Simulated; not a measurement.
**GeNO (quartet): one geometry, many settings**

Aim: run GeNO (quartet) at one geometry under a spread of methods and options, and see what each costs and gives.

Method: the settings change from run to run; program: unnamed code, Gaussian basis.

31 further runs of the same task are left out: 1 for a known fault of the program, 19 that didn't finish, 11 set aside as unsound or not needed.

## (1) The system

The geometry is a PBE0/def2-TZVP stationary point (not a proven minimum). No spin-orbit coupling is included. The filled d shell of Ge may be among the frozen orbitals whatever the setting's name suggests; the logs give the count.

3 atoms, charge 0, spin multiplicity 4.

Atoms are counted from 1 here; the program's logs count them from 0.

Bond lengths: Ge1–N2 1.964 Å, N2–O3 1.186 Å. Angles: Ge1–N2–O3 125.5°.

## (2) BCCD on UHF/6-31G

File in.yaml:

```yaml
crystal:
  periodic: [false, false, false]
  atoms:
    - {symbol: Ge, position_ang: [0.000000, -0.030940, 0.697355]}
    - {symbol: N, position_ang: [0.000000, 0.477061, -1.200315]}
    - {symbol: O, position_ang: [0.000000, -0.277170, -2.115293]}
basis:
  gaussian: {orbitals: 6-31G}
magnetization: {spin_polarized: true, initial_magnetization: 3}
correlation: {method: bccd, electrons: outside_noble_gas}
```

The run is started by

```bash
$ dft run in.yaml --threads 1 --pin off --events-out ev --progress --plain --max-ram 2393MiB
```

Standard output:

```text
Functional definition: HF
  name "HF"
  cite "Fock, Z. Phys. 61, 126 (1930) doi:10.1007/BF01340294"
  parent pbe
  exchange = exact_x
  correlation = 0
462 factors; integrals over basis functions are off by at most 5.6e-4 eV
mean field evaluation 1: about -59977.6484 eV, gradient 1.1e1 eV
mean field evaluation 2: about -59977.8041 eV, gradient 1.1e1 eV
mean field evaluation 4: about -59978.6966 eV, gradient 2.3e0 eV
mean field evaluation 8: about -59978.7601 eV, gradient 2.4e-1 eV
mean field evaluation 16: about -59978.7627 eV, gradient 2.6e-6 eV
mean field evaluation 32: about -59978.3771 eV, gradient 2.4e-4 eV
mean field evaluation 64: about -59977.3460 eV, gradient 1.1e1 eV
mean field evaluation 96: about -59975.4680 eV, gradient 7.7e0 eV
mean field evaluation 128: about -59976.1899 eV, gradient 3.5e0 eV
mean field evaluation 160: about -59978.3761 eV, gradient 1.1e-1 eV
mean field evaluation 192: about -59974.8065 eV, gradient 1.4e1 eV
mean field evaluation 224: about -59974.6370 eV, gradient 1.5e1 eV
mean field evaluation 256: about -59972.1342 eV, gradient 1.3e1 eV
mean field evaluation 288: about -59973.7336 eV, gradient 5.3e-2 eV
mean field -59978.76272891 eV, -2204.1788752217 hartree, gradient 2.6e-6 eV, S^2 3.774396; 7 other end points of the search recorded, 0 dependent functions left out
determinant -59978.76272891 eV, -2204.1788752217 hartree, with singles and doubles -59985.85687729 eV, -2204.4395803664 hartree
determinant -59978.37714442 eV, -2204.1647052533 hartree, with singles and doubles -59985.13763509 eV, -2204.4131487030 hartree
determinant -59976.46391772 eV, -2204.0943954688 hartree, with singles and doubles -59983.78851546 eV, -2204.3635694710 hartree
16 core orbitals not correlated: weight in the atoms' cores, before any rotation towards them, 0.986 or more for the frozen orbitals, at most 0.021 for the correlated occupied ones
reference -59978.76272891 eV, -2204.1788752217 hartree; 9, 6 occupied and 22, 25 virtual orbitals, 462 factors
second order -6.66046911 eV of doubles, -0.00000000 eV of singles
cycle   1  -7.02224965 eV  change    7.2e-2 eV  update   3.8e-2
cycle   2  -7.05498382 eV  change   -3.3e-2 eV  update   1.1e-2
cycle   3  -7.04431572 eV  change    1.1e-2 eV  update   7.8e-3
cycle   4  -7.04244293 eV  change    1.9e-3 eV  update   5.2e-3
cycle   5  -7.04183273 eV  change    6.1e-4 eV  update   3.8e-3
cycle   6  -7.04113590 eV  change    7.0e-4 eV  update   2.0e-3
cycle   7  -7.03903324 eV  change    2.1e-3 eV  update   9.0e-4
cycle   8  -7.03932167 eV  change   -2.9e-4 eV  update   3.6e-4
cycle   9  -7.03907104 eV  change    2.5e-4 eV  update   1.8e-4
cycle  10  -7.03904106 eV  change    3.0e-5 eV  update   6.9e-5
cycle  11  -7.03903682 eV  change    4.2e-6 eV  update   3.1e-5
cycle  12  -7.03901837 eV  change    1.8e-5 eV  update   1.3e-5
WARN: the results are in doubt because among natural orbitals full CI differs from the method by -0.117 eV
Total energy: -59985.80174728 eV, -2204.4375543757 hartree
In doubt: among natural orbitals full CI differs from the method by -0.117 eV
```

Run time: 28 s. Hardware: 1 thread of Intel Xeon at 2.50GHz, shared host.

From the report: ⟨S²⟩ of the determinant 3.774 (pure quartet: 3.75); correlation -7.0390 eV; largest double amplitude 0.06. The program marks this result as in doubt; its last lines say why.

## (3) CCSD(T) on ROHF/cc-pVDZ

File in.yaml:

```yaml
crystal:
  periodic: [false, false, false]
  atoms:
    - {symbol: Ge, position_ang: [0.000000, -0.030940, 0.697355]}
    - {symbol: N, position_ang: [0.000000, 0.477061, -1.200315]}
    - {symbol: O, position_ang: [0.000000, -0.277170, -2.115293]}
basis:
  gaussian: {orbitals: cc-pVDZ}
magnetization: {spin_polarized: false, initial_magnetization: 3}
correlation: {method: ccsd_t, electrons: outside_noble_gas}
scf: {omitted_lower_state_checks: [cluster_reference]}
output: {forces: true}
```

Same command.

Standard output:

```text
Functional definition: HF
  name "HF"
  cite "Fock, Z. Phys. 61, 126 (1930) doi:10.1007/BF01340294"
  parent pbe
  exchange = exact_x
  correlation = 0
these checks for a lower state are left out or cut short: cluster_reference
596 factors; integrals over basis functions are off by at most 9.4e-4 eV
mean field evaluation 1: about -59987.4480 eV, gradient 1.7e1 eV
mean field evaluation 2: about -59987.5127 eV, gradient 1.7e1 eV
mean field evaluation 4: about -59988.5246 eV, gradient 3.5e0 eV
mean field evaluation 8: about -59988.5878 eV, gradient 4.6e-1 eV
mean field evaluation 16: about -59988.5950 eV, gradient 1.6e-6 eV
mean field evaluation 32: about -59986.3803 eV, gradient 1.8e1 eV
mean field evaluation 64: about -59988.0761 eV, gradient 1.3e-1 eV
mean field -59988.59495130 eV, -2204.5402027302 hartree, gradient 1.7e-6 eV, S^2 3.750000; 7 other end points of the search recorded, 0 dependent functions left out
16 core orbitals not correlated: weight in the atoms' cores, before any rotation towards them, 0.997 or more for the frozen orbitals, at most 0.003 for the correlated occupied ones
reference -59988.59495130 eV, -2204.5402027302 hartree; 9, 6 occupied and 30, 33 virtual orbitals, 596 factors
second order -10.58371025 eV of doubles, -0.25202385 eV of singles
cycle   1  -10.60586359 eV  change    2.4e-1 eV  update   1.2e-1
cycle   2  -11.03508130 eV  change   -4.3e-1 eV  update   4.3e-2
cycle   3  -11.15730322 eV  change   -1.2e-1 eV  update   3.9e-2
cycle   4  -11.16380692 eV  change   -6.5e-3 eV  update   2.3e-2
cycle   5  -11.17629294 eV  change   -1.2e-2 eV  update   1.5e-2
cycle   6  -11.18475984 eV  change   -8.5e-3 eV  update   5.7e-3
cycle   7  -11.18560198 eV  change   -8.4e-4 eV  update   2.5e-3
cycle   8  -11.18737262 eV  change   -1.8e-3 eV  update   1.3e-3
cycle   9  -11.18748744 eV  change   -1.1e-4 eV  update   5.5e-4
cycle  10  -11.18722435 eV  change    2.6e-4 eV  update   2.3e-4
cycle  11  -11.18733433 eV  change   -1.1e-4 eV  update   1.1e-4
cycle  12  -11.18735429 eV  change   -2.0e-5 eV  update   4.7e-5
cycle  13  -11.18735768 eV  change   -3.4e-6 eV  update   2.4e-5
cycle  14  -11.18735552 eV  change    2.2e-6 eV  update   9.2e-6
cycle  15  -11.18734785 eV  change    7.7e-6 eV  update   4.5e-6
cycle  16  -11.18734787 eV  change   -2.2e-8 eV  update   2.1e-6
cycle  17  -11.18734931 eV  change   -1.4e-6 eV  update   6.9e-7
cycle  18  -11.18734929 eV  change    1.3e-8 eV  update   3.0e-7
cycle  19  -11.18734942 eV  change   -1.3e-7 eV  update   1.5e-7
perturbative correction -0.43432759 eV, -0.0159612444 hartree
the calculation of the forces begins
Total energy: -60000.21662830 eV, -2204.9672914826 hartree
Atom 0 at     0.000000    -0.030940     0.697355 Å, force     0.000000    -0.174092     0.605483 eV/Å
Atom 1 at     0.000000     0.477061    -1.200315 Å, force     0.000000     1.132797     0.527342 eV/Å
Atom 2 at     0.000000    -0.277170    -2.115293 Å, force    -0.000000    -0.958705    -1.132825 eV/Å
Dipole moment:     0.000000     0.001366     0.142697 e Å
Checks for a lower state left out: cluster_reference
```

Wall time 31 s (1 thread of Intel Xeon at 2.50GHz, shared host).

From the report: correlation -11.6217 eV; T1 0.047; largest double amplitude 0.06.

## (4) MP2 on ROHF/cc-pVDZ

Changes to in.yaml since step 3:

```diff
@@ -9,4 +9,2 @@
 magnetization: {spin_polarized: false, initial_magnetization: 3}
-correlation: {method: ccsd_t, electrons: outside_noble_gas}
-scf: {omitted_lower_state_checks: [cluster_reference]}
-output: {forces: true}
+correlation: {method: mp2, electrons: outside_noble_gas}
```

Launched as before.

Standard output:

```text
Functional definition: HF
  name "HF"
  cite "Fock, Z. Phys. 61, 126 (1930) doi:10.1007/BF01340294"
  parent pbe
  exchange = exact_x
  correlation = 0
596 factors; integrals over basis functions are off by at most 9.4e-4 eV
mean field evaluation 1: about -59987.4480 eV, gradient 1.7e1 eV
mean field evaluation 2: about -59987.5127 eV, gradient 1.7e1 eV
mean field evaluation 4: about -59988.5246 eV, gradient 3.5e0 eV
mean field evaluation 8: about -59988.5878 eV, gradient 4.6e-1 eV
mean field evaluation 16: about -59988.5950 eV, gradient 1.6e-6 eV
mean field evaluation 32: about -59986.3803 eV, gradient 1.8e1 eV
mean field evaluation 64: about -59988.0761 eV, gradient 1.3e-1 eV
mean field -59988.59495130 eV, -2204.5402027302 hartree, gradient 1.7e-6 eV, S^2 3.750000; 7 other end points of the search recorded, 0 dependent functions left out
mean field evaluation 96: about -59988.9491 eV, gradient 2.8e0 eV
mean field evaluation 128: about -59987.3167 eV, gradient 1.4e1 eV
16 core orbitals not correlated: weight in the atoms' cores, before any rotation towards them, 0.997 or more for the frozen orbitals, at most 0.003 for the correlated occupied ones
reference -59988.59495130 eV, -2204.5402027302 hartree; 9, 6 occupied and 30, 33 virtual orbitals, 596 factors
second order -10.58371025 eV of doubles, -0.25202385 eV of singles
Total energy: -59999.43068540 eV, -2204.9384086135 hartree
```

Wall time 26 s (1 thread of Intel Xeon at 2.50GHz, shared host).

## (5) CCSD/cc-pVDZ

Changes to in.yaml since step 4:

```diff
@@ -8,3 +8,4 @@
   gaussian: {orbitals: cc-pVDZ}
-magnetization: {spin_polarized: false, initial_magnetization: 3}
-correlation: {method: mp2, electrons: outside_noble_gas}
+magnetization: {spin_polarized: true, initial_magnetization: 3}
+hamiltonian: {xc: {name: PBE0}}
+correlation: {method: ccsd, electrons: outside_noble_gas}
```

Launched as before.

Standard output:

```text
Functional definition: PBE0
  name "PBE0"
  cite "Adamo & Barone, J. Chem. Phys. 110, 6158 (1999) doi:10.1063/1.478522"
  cite "Perdew, Burke & Ernzerhof, Phys. Rev. Lett. 77, 3865 (1996) doi:10.1103/PhysRevLett.77.3865"
  parent pbe
  parameter a = 0.25
  parameter kappa = 0.804
  parameter beta = 0.06672455060314922
  exchange = (1 - a)*pbe_x(kappa = kappa, mu = beta*pi^2/3) + a*exact_x
  correlation = pbe_c(beta = beta)
596 factors; integrals over basis functions are off by at most 9.4e-4 eV
mean field evaluation 1: about -60038.3809 eV, gradient 1.8e1 eV
mean field evaluation 2: about -60038.4799 eV, gradient 1.8e1 eV
mean field evaluation 4: about -60040.1773 eV, gradient 3.5e0 eV
mean field evaluation 8: about -60040.2457 eV, gradient 2.3e-1 eV
mean field evaluation 16: about -60040.2463 eV, gradient 1.5e-4 eV
mean field evaluation 32: about -60039.1747 eV, gradient 5.4e0 eV
mean field -60040.24625404 eV, -2206.4383530955 hartree, gradient 3.4e-6 eV, S^2 3.756575; 3 other end points of the search recorded, 0 dependent functions left out
16 core orbitals not correlated: weight in the atoms' cores, before any rotation towards them, 0.993 or more for the frozen orbitals, at most 0.006 for the correlated occupied ones
reference -59988.30671192 eV, -2204.5296101283 hartree; 9, 6 occupied and 30, 33 virtual orbitals, 596 factors
second order -11.16246710 eV of doubles, -0.32251509 eV of singles
cycle   1  -10.72926889 eV  change    7.5e-1 eV  update   1.3e-1
cycle   2  -11.18278304 eV  change   -4.5e-1 eV  update   5.2e-2
cycle   3  -11.29006133 eV  change   -1.1e-1 eV  update   1.8e-2
cycle   4  -11.29041840 eV  change   -3.6e-4 eV  update   7.3e-3
cycle   5  -11.28885751 eV  change    1.6e-3 eV  update   4.8e-3
cycle   6  -11.28836835 eV  change    4.9e-4 eV  update   2.7e-3
cycle   7  -11.28730795 eV  change    1.1e-3 eV  update   1.4e-3
cycle   8  -11.28737138 eV  change   -6.3e-5 eV  update   5.8e-4
cycle   9  -11.28744864 eV  change   -7.7e-5 eV  update   2.3e-4
cycle  10  -11.28733198 eV  change    1.2e-4 eV  update   1.1e-4
cycle  11  -11.28739379 eV  change   -6.2e-5 eV  update   4.9e-5
cycle  12  -11.28738824 eV  change    5.5e-6 eV  update   2.3e-5
cycle  13  -11.28739756 eV  change   -9.3e-6 eV  update   1.1e-5
Total energy: -59999.59410948 eV, -2204.9444143377 hartree
```

It took 13 s on 1 thread of Intel Xeon at 2.50GHz, shared host.

From the report: ⟨S²⟩ of the determinant 3.757 (pure quartet: 3.75); correlation -11.2874 eV; T1 0.010; largest double amplitude 0.06. The orbitals are Kohn-Sham ones, so correlation energy and T1 don't compare with those on Hartree-Fock orbitals.

## (6) CCSD(T) on ROHF/def2-SVP

File in.yaml:

```yaml
crystal:
  periodic: [false, false, false]
  atoms:
    - {symbol: Ge, position_ang: [0.000000, -0.030940, 0.697355]}
    - {symbol: N, position_ang: [0.000000, 0.477061, -1.200315]}
    - {symbol: O, position_ang: [0.000000, -0.277170, -2.115293]}
basis:
  gaussian: {orbitals: def2-SVP}
magnetization: {spin_polarized: false, initial_magnetization: 3}
correlation: {method: ccsd_t, electrons: outside_noble_gas}
```

The command is unchanged.

Standard output:

```text
Functional definition: HF
  name "HF"
  cite "Fock, Z. Phys. 61, 126 (1930) doi:10.1007/BF01340294"
  parent pbe
  exchange = exact_x
  correlation = 0
586 factors; integrals over basis functions are off by at most 1.1e-3 eV
mean field evaluation 1: about -59977.8641 eV, gradient 1.7e1 eV
mean field evaluation 2: about -59977.9454 eV, gradient 1.8e1 eV
mean field evaluation 4: about -59978.9955 eV, gradient 3.5e0 eV
mean field evaluation 8: about -59979.0623 eV, gradient 5.2e-1 eV
mean field evaluation 16: about -59979.0690 eV, gradient 2.6e-6 eV
mean field evaluation 32: about -59978.5737 eV, gradient 1.3e-1 eV
mean field evaluation 64: about -59979.0228 eV, gradient 9.2e-1 eV
mean field evaluation 96: about -59978.5493 eV, gradient 1.2e0 eV
mean field evaluation 128: about -59978.5740 eV, gradient 1.1e-2 eV
mean field evaluation 160: about -59973.9090 eV, gradient 1.9e-2 eV
mean field evaluation 192: about -59978.5740 eV, gradient 2.0e-2 eV
mean field evaluation 224: about -59974.0952 eV, gradient 1.5e-2 eV
mean field evaluation 256: about -59972.9758 eV, gradient 8.2e-4 eV
mean field evaluation 288: about -59972.3932 eV, gradient 3.9e-4 eV
mean field evaluation 320: about -59979.0680 eV, gradient 1.8e-1 eV
mean field evaluation 352: about -59977.1199 eV, gradient 1.4e1 eV
mean field evaluation 384: about -59975.0656 eV, gradient 3.8e-1 eV
mean field evaluation 416: about -59974.1510 eV, gradient 5.4e-1 eV
mean field -59979.06898285 eV, -2204.1901298465 hartree, gradient 2.9e-6 eV, S^2 3.750000; 8 other end points of the search recorded, 0 dependent functions left out
mean field evaluation 448: about -59979.3835 eV, gradient 6.5e-1 eV
determinant -59979.06898285 eV, -2204.1901298465 hartree, with singles and doubles -59990.21462479 eV, -2204.5997246333 hartree
determinant -59978.57403267 eV, -2204.1719407630 hartree, with singles and doubles -59989.46903582 eV, -2204.5723247439 hartree
determinant -59975.88922166 eV, -2204.0732757783 hartree, with singles and doubles -59987.61838313 eV, -2204.5043145119 hartree
16 core orbitals not correlated: weight in the atoms' cores, before any rotation towards them, 0.997 or more for the frozen orbitals, at most 0.003 for the correlated occupied ones
reference -59979.06898285 eV, -2204.1901298465 hartree; 9, 6 occupied and 35, 38 virtual orbitals, 586 factors
second order -10.54368563 eV of doubles, -0.25380451 eV of singles
cycle   1  -11.14735266 eV  change   -1.7e-3 eV  update   5.6e-3
cycle   2  -11.15134691 eV  change   -4.0e-3 eV  update   4.1e-3
cycle   3  -11.15120384 eV  change    1.4e-4 eV  update   3.1e-3
cycle   4  -11.15383843 eV  change   -2.6e-3 eV  update   1.5e-3
cycle   5  -11.15584825 eV  change   -2.0e-3 eV  update   7.3e-4
cycle   6  -11.15652683 eV  change   -6.8e-4 eV  update   1.8e-4
cycle   7  -11.15662107 eV  change   -9.4e-5 eV  update   9.2e-5
cycle   8  -11.15655951 eV  change    6.2e-5 eV  update   3.6e-5
cycle   9  -11.15653333 eV  change    2.6e-5 eV  update   1.3e-5
cycle  10  -11.15654478 eV  change   -1.1e-5 eV  update   6.2e-6
cycle  11  -11.15655228 eV  change   -7.5e-6 eV  update   2.6e-6
perturbative correction -0.43158923 eV, -0.0158606116 hartree
Total energy: -59990.65712436 eV, -2204.6159861924 hartree
```

It took 50 s on 1 thread of Intel Xeon at 2.50GHz, shared host.

From the report: correlation -11.5881 eV; T1 0.046; largest double amplitude 0.06.

## (7) All runs side by side

Where basis and cores are those of an earlier RCCSDT(Q)/cc-pVDZ run (-60000.3082 eV), and the state is the same kind, the miss against it is given. † marks a result that the program doubts.

```csv
level,correlated,functions,energy (eV),from RCCSDT(Q) (meV),time
BCCD on UHF/6-31G †,outside noble gas,47,-59985.8017,,28 s
CCSD(T) on ROHF/cc-pVDZ,outside noble gas,55,-60000.2166,91.6,31 s
MP2 on ROHF/cc-pVDZ,outside noble gas,55,-59999.4307,877.5,26 s
CCSD/cc-pVDZ (on PBE0 orbitals),outside noble gas,55,-59999.5941,714.1,13 s
CCSD(T) on ROHF/def2-SVP,outside noble gas,60,-59990.6571,,50 s
```

## (8) Outcome

```
quantity                                  value
    runs                                      5
quickest  CCSD/cc-pVDZ (on PBE0 orbitals), 13 s
 slowest         CCSD(T) on ROHF/def2-SVP, 50 s
```

**Reading.** Total energies in different bases, with other cores or another treatment of relativity can't be set against each other. CCSD(T) on ROHF/def2-SVP took 4 times as long as CCSD/cc-pVDZ (on PBE0 orbitals); the jobs differ in more than the method. Among the correlated runs with a miss given, it spans +92 to +878 meV. Cores frozen from Kohn-Sham orbitals shift the total energy.
